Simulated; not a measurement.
# InP: random displacements

Aim: for InP, see what random moves of the atoms cost.

The COD entry's cell or inner coordinates are ideal or old and differ from later refinements, so a difference from it is no clean test against experiment.

Method: DFT PBE, scalar-relativistic, plane waves, PAW.

### 1 The system as given

The structure is cubic, space group F-43m (No. 216). The conventional cell has a = 5.861 Å, b = 5.861 Å, c = 5.861 Å, α = 90.00°, β = 90.00°, γ = 90.00°. In (site symmetry -43m) is surrounded by 4 P at 2.54 Å. P (site symmetry -43m) is surrounded by 4 In at 2.54 Å.

Structure file:

```
CELL_PARAMETERS angstrom
5.86100 0.00000 0.00000
0.00000 -5.86100 0.00000
0.00000 0.00000 -5.86100
ATOMIC_POSITIONS crystal
In 0.00000 0.50000 0.50000
In 0.50000 0.00000 0.50000
In 0.50000 0.50000 0.00000
In 0.00000 0.00000 0.00000
P 0.75000 0.75000 0.75000
P 0.25000 0.25000 0.75000
P 0.25000 0.75000 0.25000
P 0.75000 0.25000 0.25000
```

The cell is taken as given, not relaxed at this level.

### 2 Zero of energy

The cell is repeated 4 times, 8 atoms in all. Reference values: F = -25415.9318 eV; pressure 3.34 GPa; largest force 0.000 eV/Å; gap on the mesh 0.72 eV. It was computed beforehand with the settings of the runs below.

### 3 Next: random displacements

All atoms are moved at random with no net shift, in some cells together with a random strain.

### 4 At rms move = 0.044 Å

The input, input.yaml:

```yaml
crystal:
  lattice:
    - [5.8635177503, -0.0624589608, 0.0120612747]
    - [0.0624589608, -5.8978092401, -0.098516186]
    - [-0.0120612747, -0.098516186, -5.865807701]
  atoms:
    - { symbol: In, position: [0.0042430105, 0.4934078512, 0.5027336197] }
    - { symbol: In, position: [0.5040402312, -0.0053444236, 0.4975814052] }
    - { symbol: In, position: [0.5038363978, 0.5076889689, -0.0008622335] }
    - { symbol: In, position: [-0.0007447559, 0.009519894, 0.0053112233] }
    - { symbol: P, position: [0.7479473536, 0.7470974766, 0.74944234] }
    - { symbol: P, position: [0.2402601698, 0.2465717398, 0.7485085245] }
    - { symbol: P, position: [0.2505382272, 0.7536030331, 0.248245667] }
    - { symbol: P, position: [0.7498793659, 0.24745546, 0.2490394538] }
basis:
  ecutwfc: 420
kpoints:
  mp_grid: { grid: [6, 6, 6] }
hamiltonian:
  xc: pbe
scf:
  occupations: { method: gaussian, width: 0.05 }
output:
  forces: true
  stress: true
  eigenvalues: true
```

The run is started by

```
$ dft run input.yaml --threads 2 --pin off --max-ram 5120MiB --backend cpu --events-out ev --progress --plain --runs-dir out
```

Log (excerpt; [...] marks lines left out):

```text
Warning: RAYON_NUM_THREADS=2 ignored (pool sized by the plan → 2); use --threads N
[...]
Pseudopotentials: kind: paw
Pseudopotential: In, paw, valence charge 13, recommended cutoff 420 eV (normal), In.paw
Pseudopotential: P, paw, valence charge 5, recommended cutoff 420 eV (normal), P.paw
Functional definition: PBE
[...]
Crystal: 8 atoms, lattice volume = 202.770 Å³
Basis set: ecut = 420 eV, 3947 PW (Γ), exchange–correlation on 80×80×80 points (8 copies of the dense FFT grid, shifted against one another)
Bands: 44, of which v1, the nominal top of the filled ones, is band 36 counted from 1 (35 counted from 0)
Symmetry: 1 space group operations
Space group: P1 (ITA 1), of the structure as read, at distance tolerance 5.9e-5 Å
k-points: 112 of 216 (time reversal used)
[...]
SCF iter   1: F=—  HF=-25415.744256 eV  |F-HF|=—  |Δ(HF+E_count)|=         —  Δρ=1.81e-3  dr2=1.45e-2  ethr=1.77e-3  ⟨swp⟩=9.0  Hψ=22279  notcnv=0
[...]
SCF iter   6: F=-25415.741642 eV  HF=-25415.741642 eV  |F-HF|=5.82e-8  |Δ(HF+E_count)|=   3.23e-6  Δρ=4.07e-6  dr2=3.56e-8  ethr=1.39e-10  ⟨swp⟩=8.9  Hψ=25174  notcnv=0
[...]
SCF converged after 6 iterations
Free energy (F): -25415.741642 eV
[...]
E sigma→0 (E₀):  -25415.741642 eV
Fermi energy:    7.252314 eV
[...]
--- Forces (eV/Å), atoms counted from 1 ---
  atom   1  In    -0.58402861    -0.56936823     0.58003715
  atom   2  In    -0.56516267    -0.29454093     0.02252885
  atom   3  In    -0.65314007     0.41179151     0.13213704
  atom   4  In    -0.37810713     0.52325282     0.40604253
  atom   5  P      0.79997395    -0.16119094    -0.15878674
  atom   6  P      1.28557107     0.11893130    -0.36920714
  atom   7  P      0.09059715     0.31081416    -0.27110807
  atom   8  P      0.00427660    -0.33971245    -0.34162847
[...]
--- Stress (GPa, compression-positive) ---
        3.346180       1.853400      -0.127550
        1.853400       3.146474      -3.224124
       -0.127550      -3.224124       3.460375
  P = ⅓ Tr σ = 3.3177 GPa (33.177 kbar)
--- Band table (eV; the first three rows and the last of 112) ---
[...]
```

Wall time 12 s (2 threads of AMD EPYC 9R45 (Zen 5), shared host); peak memory 0.96 GiB.

### 5 rms move = 0.052 Å

The input, input.yaml:

```yaml
crystal:
  lattice:
    - [6.0703465924, 0.1533388496, -0.1018559857]
    - [-0.1533388496, -5.8663015804, -0.0562749838]
    - [0.1018559857, -0.0562749838, -6.0712595692]
  atoms:
    - { symbol: In, position: [0.0060875409, 0.4964029521, 0.5113302507] }
    - { symbol: In, position: [0.5024422318, 5.91693e-05, 0.5008955268] }
    - { symbol: In, position: [0.4993372716, 0.5024157946, -0.0014125118] }
    - { symbol: In, position: [-8.79745e-05, 0.0007745716, -0.0001125035] }
    - { symbol: P, position: [0.748766635, 0.7510649817, 0.7462612223] }
    - { symbol: P, position: [0.2471753662, 0.2558985378, 0.7529897798] }
    - { symbol: P, position: [0.2598918813, 0.7469124399, 0.2430886089] }
    - { symbol: P, position: [0.7363870477, 0.246471553, 0.2469596267] }
basis:
  ecutwfc: 420
kpoints:
  mp_grid: { grid: [6, 6, 6] }
hamiltonian:
  xc: pbe
scf:
  occupations: { method: gaussian, width: 0.05 }
output:
  forces: true
  stress: true
  eigenvalues: true
```

The run is started by

```
$ dft run input.yaml --threads 2 --pin off --max-ram 5120MiB --backend cpu --events-out ev --progress --plain --runs-dir out
```

Log (excerpt; [...] marks lines left out):

```text
[...]
SCF converged after 6 iterations
Free energy (F): -25415.734432 eV
[...]
E sigma→0 (E₀):  -25415.734425 eV
Entropy (-TS):   -0.000014 eV (-0.002 meV/atom)
Fermi energy:    6.371198 eV
[...]
--- Forces (eV/Å), atoms counted from 1 ---
  atom   1  In    -0.44176668    -0.02042301     0.54803873
  atom   2  In    -0.54633141     0.34994588    -0.41512417
  atom   3  In     0.00260976     0.30859130    -0.23371905
  atom   4  In    -0.30027994     0.31937163    -0.48335127
  atom   5  P      0.34650252    -0.21580249     0.19055387
  atom   6  P      0.44698512     0.19156108     0.34872590
  atom   7  P     -0.51137757    -0.32312971    -0.21601278
  atom   8  P      1.00364655    -0.61009430     0.26082985
[...]
--- Stress (GPa, compression-positive) ---
       -1.233901      -2.542531       1.985209
       -2.542531       0.163157      -1.625664
        1.985208      -1.625664      -1.197036
  P = ⅓ Tr σ = -0.7559 GPa (-7.559 kbar)
--- Band table (eV; the first three rows and the last of 112) ---
[...]
```

It took 12 s on 2 threads of AMD EPYC 9R45 (Zen 5), shared host; peak memory 0.97 GiB.

### 6 Point rms move = 0.265 Å

The input, input.yaml:

```yaml
crystal:
  lattice:
    - [5.861, 0.0, 0.0]
    - [0.0, -5.861, 0.0]
    - [0.0, 0.0, -5.861]
  atoms:
    - { symbol: In, position: [0.0356838656, 0.5174927264, 0.5059950347] }
    - { symbol: In, position: [0.4931986973, 0.0197708539, 0.4506370082] }
    - { symbol: In, position: [0.5445178477, 0.4516759707, 0.020099691] }
    - { symbol: In, position: [-0.0060703119, -0.0012582652, 0.0026276734] }
    - { symbol: P, position: [0.7644629314, 0.7337688413, 0.7595131372] }
    - { symbol: P, position: [0.2441612168, 0.2900827628, 0.7632087779] }
    - { symbol: P, position: [0.198342068, 0.7616475461, 0.2691729975] }
    - { symbol: P, position: [0.7257036851, 0.226819564, 0.2287456802] }
basis:
  ecutwfc: 420
kpoints:
  mp_grid: { grid: [6, 6, 6] }
hamiltonian:
  xc: pbe
scf:
  occupations: { method: gaussian, width: 0.05 }
output:
  forces: true
  stress: true
  eigenvalues: true
```

The run is started by

```
$ dft run input.yaml --threads 2 --pin off --max-ram 5120MiB --backend cpu --events-out ev --progress --plain --runs-dir out
```

Log (excerpt; [...] marks lines left out):

```text
Warning: RAYON_NUM_THREADS=2 ignored (pool sized by the plan → 2); use --threads N
[...]
[... 4 set-up lines as earlier in the session ...]
[...]
Crystal: 8 atoms, lattice volume = 201.333 Å³
Basis set: ecut = 420 eV, 3887 PW (Γ), exchange–correlation on 80×80×80 points (8 copies of the dense FFT grid, shifted against one another)
Bands: 44, of which v1, the nominal top of the filled ones, is band 36 counted from 1 (35 counted from 0)
[... 2 set-up lines as earlier in the session ...]
k-points: 112 of 216 (time reversal used)
[...]
SCF converged after 7 iterations
Free energy (F): -25412.069362 eV
[...]
E sigma→0 (E₀):  -25412.069362 eV
Fermi energy:    7.447995 eV
[...]
--- Forces (eV/Å), atoms counted from 1 ---
  atom   1  In    -2.83036450     1.66546985    -1.42810519
  atom   2  In    -2.03470179     2.23660302    -3.61022031
  atom   3  In    -3.87769636    -5.63538733     4.28367209
  atom   4  In     0.36067317    -0.26138254     1.52449650
  atom   5  P     -1.42901153    -0.47813671     0.62300298
  atom   6  P      0.87790387     2.32491212    -0.36425333
  atom   7  P      3.34293788    -1.33408800     2.40217541
  atom   8  P      5.59028685     1.48199784    -3.43075619
[...]
--- Stress (GPa, compression-positive) ---
        9.130947       1.518056      -1.233101
        1.518056      11.043850      -9.516574
       -1.233101      -9.516574      11.349841
  P = ⅓ Tr σ = 10.5082 GPa (105.082 kbar)
--- Band table (eV; the first three rows and the last of 112) ---
[...]
```

Run time: 13 s. Hardware: 2 threads of AMD EPYC 9R45 (Zen 5), shared host; peak memory 0.95 GiB.

### 7 At rms move = 0.238 Å

The input, input.yaml:

```yaml
crystal:
  lattice:
    - [5.8454258346, 0.0836147626, 0.0159680891]
    - [-0.0836147626, -5.8615613598, -0.0242394896]
    - [-0.0159680891, -0.0242394896, -5.9201930239]
  atoms:
    - { symbol: In, position: [-0.0106711909, 0.4863298664, 0.4975237377] }
    - { symbol: In, position: [0.4795324148, 0.0025085332, 0.5103254241] }
    - { symbol: In, position: [0.4791517364, 0.4963941791, -0.0336896986] }
    - { symbol: In, position: [0.0396351262, -0.0371400981, -0.0107025686] }
    - { symbol: P, position: [0.7705425407, 0.7951549658, 0.7414108409] }
    - { symbol: P, position: [0.2724129376, 0.2105347979, 0.7541956434] }
    - { symbol: P, position: [0.2405720304, 0.7909818439, 0.2660428073] }
    - { symbol: P, position: [0.7288244048, 0.2552359119, 0.2748938138] }
basis:
  ecutwfc: 420
kpoints:
  mp_grid: { grid: [6, 6, 6] }
hamiltonian:
  xc: pbe
scf:
  occupations: { method: gaussian, width: 0.05 }
output:
  forces: true
  stress: true
  eigenvalues: true
  write_density: true
  write_potential: true
  elf: true
  volumetric_format: npy
```

The run is started by

```
$ dft run input.yaml --threads 2 --pin off --max-ram 5120MiB --backend cpu --events-out ev --progress --plain --runs-dir out
```

Log (excerpt; [...] marks lines left out):

```text
Warning: RAYON_NUM_THREADS=2 ignored (pool sized by the plan → 2); use --threads N
[...]
[... 4 set-up lines as earlier in the session ...]
[...]
Crystal: 8 atoms, lattice volume = 202.799 Å³
Basis set: ecut = 420 eV, 3937 PW (Γ), exchange–correlation on 80×80×80 points (8 copies of the dense FFT grid, shifted against one another)
Bands: 44, of which v1, the nominal top of the filled ones, is band 36 counted from 1 (35 counted from 0)
[... 2 set-up lines as earlier in the session ...]
k-points: 112 of 216 (time reversal used)
[...]
SCF converged after 7 iterations
Free energy (F): -25413.267784 eV
[...]
E sigma→0 (E₀):  -25413.267782 eV
Entropy (-TS):   -0.000002 eV (-0.000 meV/atom)
Fermi energy:    7.290125 eV
[...]
--- Forces (eV/Å), atoms counted from 1 ---
  atom   1  In     0.55932890    -0.76296269    -0.64348673
  atom   2  In     2.61582559     0.35945901     1.01339132
  atom   3  In     1.64852787    -1.33413483    -1.70522506
  atom   4  In    -2.03121783    -2.05456647    -0.40123182
  atom   5  P     -1.27007703     2.46167931     0.51034383
  atom   6  P     -2.26256437    -2.66649759    -0.31873138
  atom   7  P      0.65602216     3.86390467    -0.55725720
  atom   8  P      0.08414327     0.13314134     2.10221737
[...]
--- Stress (GPa, compression-positive) ---
        7.391005      -2.829115      -3.279160
       -2.829114       5.820456       1.905314
       -3.279160       1.905314       8.859248
  P = ⅓ Tr σ = 7.3569 GPa (73.569 kbar)
--- Band table (eV; the first three rows and the last of 112) ---
[...]
```

Wall time 16 s (2 threads of AMD EPYC 9R45 (Zen 5), shared host); peak memory 0.95 GiB.

Density in a lattice plane of the grid's cell (edges 5.85 and 5.92 Å, at 0.486 of the third edge), which holds In.

Ten even steps from ' ' (0.01 e/Å³) to '@' (12.36 e/Å³):
```
                  ::++%%%%++::                  
                  ..--++++--..                  
                    ........                    
                                                
                                                
                                                
                                                
::..                                        ..::
**==::                                    ..--++
@@**--..                                  ..++%%
##++::                                    ..--**
::::..                                      ..::
                                                
                                                
                                                
                                                
                                                
                                                
                  ..::----::..                  
                  ::++##%%++::                  
```
Columns run along the first of these edges and rows up along the second, over one cell in 24 and 20 even steps from the bottom left corner. Atoms in the plane (fractional): In at (0.99, 0.50), In at (0.48, 0.97).

ELF in the same plane.

Values, 12 rows by 12 columns:
```
0.02 0.03 0.12 0.23 0.27 0.07 0.01 0.20 0.20 0.19 0.08 0.03
0.07 0.09 0.20 0.31 0.24 0.27 0.27 0.25 0.23 0.24 0.17 0.10
0.18 0.21 0.29 0.37 0.35 0.25 0.21 0.20 0.22 0.26 0.26 0.21
0.24 0.20 0.28 0.33 0.26 0.17 0.10 0.08 0.12 0.22 0.23 0.21
0.09 0.22 0.20 0.23 0.12 0.05 0.02 0.03 0.08 0.20 0.23 0.19
0.00 0.11 0.22 0.17 0.06 0.02 0.01 0.04 0.14 0.24 0.26 0.04
0.07 0.22 0.20 0.19 0.07 0.02 0.04 0.17 0.35 0.40 0.24 0.16
0.25 0.21 0.25 0.25 0.12 0.06 0.11 0.35 0.54 0.58 0.40 0.23
0.19 0.19 0.25 0.26 0.20 0.15 0.22 0.46 0.62 0.60 0.48 0.28
0.07 0.08 0.15 0.22 0.22 0.19 0.20 0.31 0.53 0.51 0.33 0.15
0.02 0.03 0.09 0.19 0.22 0.24 0.20 0.23 0.26 0.30 0.15 0.05
0.01 0.02 0.08 0.20 0.28 0.04 0.00 0.17 0.20 0.18 0.06 0.02
```
Columns run along the first of these edges and rows up along the second, over one cell in 12 and 12 even steps from the bottom left corner. Atoms in the plane (fractional): In at (0.99, 0.50), In at (0.48, 0.97).

Both are smooth fields of the valence electrons: close to the nuclei they are not physical.

Outside the cores ELF peaks at 0.92 in the shell around P, 0.9 Å from P; 0.90 on the P–In line, 0.9 Å from P.

### 8 rms move = 0.128 Å

The input, input.yaml:

```yaml
crystal:
  lattice:
    - [5.861, 0.0, 0.0]
    - [0.0, -5.861, 0.0]
    - [0.0, 0.0, -5.861]
  atoms:
    - { symbol: In, position: [-0.0002665539, 0.4875705516, 0.5104837598] }
    - { symbol: In, position: [0.4886930331, 0.0071613199, 0.5258672509] }
    - { symbol: In, position: [0.5056317282, 0.4989521886, -0.015384606] }
    - { symbol: In, position: [0.0216099685, 0.0111266037, -0.0137008019] }
    - { symbol: P, position: [0.755926149, 0.7333945092, 0.7581664393] }
    - { symbol: P, position: [0.2273716801, 0.2464340108, 0.7510733289] }
    - { symbol: P, position: [0.2394647362, 0.7548395828, 0.2523626314] }
    - { symbol: P, position: [0.7615692588, 0.2605212334, 0.2311319976] }
basis:
  ecutwfc: 420
kpoints:
  mp_grid: { grid: [6, 6, 6] }
hamiltonian:
  xc: pbe
scf:
  occupations: { method: gaussian, width: 0.05 }
output:
  forces: true
  stress: true
  eigenvalues: true
```

The run is started by

```
$ dft run input.yaml --threads 2 --pin off --max-ram 5120MiB --backend cpu --events-out ev --progress --plain --runs-dir out
```

Log (excerpt; [...] marks lines left out):

```text
Warning: RAYON_NUM_THREADS=2 ignored (pool sized by the plan → 2); use --threads N
[...]
[... 4 set-up lines as earlier in the session ...]
[...]
Crystal: 8 atoms, lattice volume = 201.333 Å³
Basis set: ecut = 420 eV, 3887 PW (Γ), exchange–correlation on 80×80×80 points (8 copies of the dense FFT grid, shifted against one another)
Bands: 44, of which v1, the nominal top of the filled ones, is band 36 counted from 1 (35 counted from 0)
[... 2 set-up lines as earlier in the session ...]
k-points: 112 of 216 (time reversal used)
[...]
SCF iter   7: F=-25415.047939 eV  HF=-25415.047939 eV  |F-HF|=3.71e-9  |Δ(HF+E_count)|=   1.61e-7  Δρ=1.94e-6  dr2=1.14e-8  ethr=1.39e-10  ⟨swp⟩=10.5  Hψ=20556  notcnv=0
[...]
SCF converged after 7 iterations
Free energy (F): -25415.047939 eV
[...]
E sigma→0 (E₀):  -25415.047939 eV
Fermi energy:    7.358120 eV
[...]
--- Forces (eV/Å), atoms counted from 1 ---
  atom   1  In    -0.51838814    -0.90249146     1.43466985
  atom   2  In     1.02555918     0.61097079     1.41886394
  atom   3  In    -1.01594450     0.03464823    -1.16539284
  atom   4  In    -1.84873325     1.77014973    -1.75730199
  atom   5  P      0.15870680    -1.46908403     0.60532202
  atom   6  P      2.10953902    -1.26108669     0.49217962
  atom   7  P      0.76616273     0.35797047    -0.16848196
  atom   8  P     -0.67689627     0.85892506    -0.85986340
[...]
--- Stress (GPa, compression-positive) ---
        4.454625      -0.105798       1.321699
       -0.105798       4.892245      -2.400638
        1.321699      -2.400638       4.686469
  P = ⅓ Tr σ = 4.6778 GPa (46.778 kbar)
--- Band table (eV; the first three rows and the last of 112) ---
[...]
```

It took 13 s on 2 threads of AMD EPYC 9R45 (Zen 5), shared host; peak memory 0.93 GiB.

### 9 The scan collected

All points in order; energies are free energies above the reference cell:

```tsv
rms move (Å)	ΔE (meV/atom)	largest force (eV/Å)	shortest distance (Å)	pressure (GPa)	gap on the mesh (eV)
0.000	0.0	0.00	2.54	3.3	0.72
0.044	23.8	1.34	2.42	3.3	0.65
0.052	24.7	1.20	2.46	-0.8	0.17
0.128	110.5	3.10	2.29	4.7	0.56
0.238	333.0	3.96	2.26	7.4	0.22
0.265	482.8	8.07	2.09	10.5	0.43
```

### 10 Outcome

```
      quantity                                     value
costliest cell  482.8 meV/atom at an rms move of 0.265 Å
```

The cost runs from 23.8 to 482.8 meV/atom. Energy over the square of the rms move lies between 5.9 and 12.1 eV/Å² per atom; a harmonic solid under isotropic random moves would keep it roughly constant, while strain and close contacts change it. The gap on the mesh stays between 0.17 and 0.72 eV.

Spin-orbit coupling is left out, though the cell holds In; it can move the gap.
